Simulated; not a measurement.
# Sn2GeO3: one candidate of a structure search

Where does this trial cell of Sn2GeO3 go when cell and atoms are let free?

Method: DFT PBE, scalar-relativistic, plane waves, PAW.

1 further run of the same task is left out (it didn't finish).

## (1) The starting structure

Symmetry: P4/mmm, No. 123, tetragonal system. Conventional cell: a = 3.183 Å, b = 3.183 Å, c = 9.516 Å, α = 90.00°, β = 90.00°, γ = 90.00°. Sn (site symmetry 4mm) is surrounded by 8 O at 2.67 to 2.75 Å. Ge (site symmetry 4/mmm) has 8 O at 2.85 Å and 2 Sn at 3.18 Å and 4 Ge at 3.18 Å as nearest neighbours. O (site symmetry 4mm) is surrounded by 4 Sn at 2.67 Å and 4 Ge at 2.85 Å. O (site symmetry 4/mmm) is surrounded by 8 Sn at 2.75 Å.

As a file:

```
CELL_PARAMETERS angstrom
3.18293 0.00000 0.00000
0.00000 3.18293 0.00000
0.00000 0.00000 9.51604
ATOMIC_POSITIONS crystal
Sn 0.00000 0.00000 0.33426
Sn 0.00000 0.00000 0.66574
Ge 0.00000 0.00000 0.00000
O 0.50000 0.50000 0.18374
O 0.50000 0.50000 0.50000
O 0.50000 0.50000 0.81625
```

The cell is invented: species swapped into a database cell of Al3Ni2Pt (P4/mmm, No. 123), with O on the Al sites, Sn on the Ni sites and Ge on the Pt sites. Its size is a rough estimate.

## (2) Probe: one point on a coarse mesh

The input, input.yaml:

```yaml
crystal:
  lattice:
    - [3.1829322, 0.0, 0.0]
    - [0.0, 3.1829322, 0.0]
    - [0.0, 0.0, 9.51603861]
  atoms:
    - { symbol: Sn, position: [0.0, 0.0, 0.33426499] }
    - { symbol: Sn, position: [0.0, 0.0, 0.66573501] }
    - { symbol: Ge, position: [0.0, 0.0, 0.0] }
    - { symbol: O, position: [0.5, 0.5, 0.183745] }
    - { symbol: O, position: [0.5, 0.5, 0.5] }
    - { symbol: O, position: [0.5, 0.5, 0.816255] }
basis:
  ecutwfc: 420
kpoints:
  mp_grid: { grid: [6, 6, 2] }
hamiltonian:
  xc: pbe
scf:
  occupations: { method: gaussian, width: 0.1 }
  lower_state_search: "off"
output:
  forces: true
  stress: true
  eigenvalues: true
```

Command:

```bash
$ dft run input.yaml --threads 1 --pin off --max-ram 2560MiB --backend cpu --events-out ev --progress --plain --runs-dir out
```

Output, cut to the lines that bear on the results:

```text
[...]
SCF converged after 8 iterations
Free energy (F): -18040.141584 eV
[...]
E sigma→0 (E₀):  -18040.139320 eV
Entropy (-TS):   -0.004528 eV (-0.755 meV/atom)
Fermi energy:    9.267152 eV
[...]
--- Forces (eV/Å), atoms counted from 1 ---
  atom   1  Sn     0.00000000     0.00000000    -0.22025304
  atom   2  Sn     0.00000000     0.00000000     0.22025304
  atom   3  Ge     0.00000000     0.00000000     0.00000000
  atom   4  O      0.00000000     0.00000000    -0.73900960
  atom   5  O      0.00000000     0.00000000     0.00000000
  atom   6  O      0.00000000     0.00000000     0.73900960
[...]
--- Stress (GPa, compression-positive) ---
       -7.817498       0.000000       0.000000
        0.000000      -7.817498       0.000000
        0.000000       0.000000      -8.099252
  P = ⅓ Tr σ = -7.9114 GPa (-79.114 kbar)
--- Band table (eV; the first three rows and the last of 20) ---
[...]
```

It took 1.3 s on 1 thread of AMD EPYC 9R45 (Zen 5), shared host; peak memory 0.42 GiB.

The probe gives pressure -7.9 GPa, largest force 0.74 eV/Å, gap on this mesh none (metal). A guess like this is first relaxed loosely on the coarse mesh.

(Part 1 of 4 ends here.)
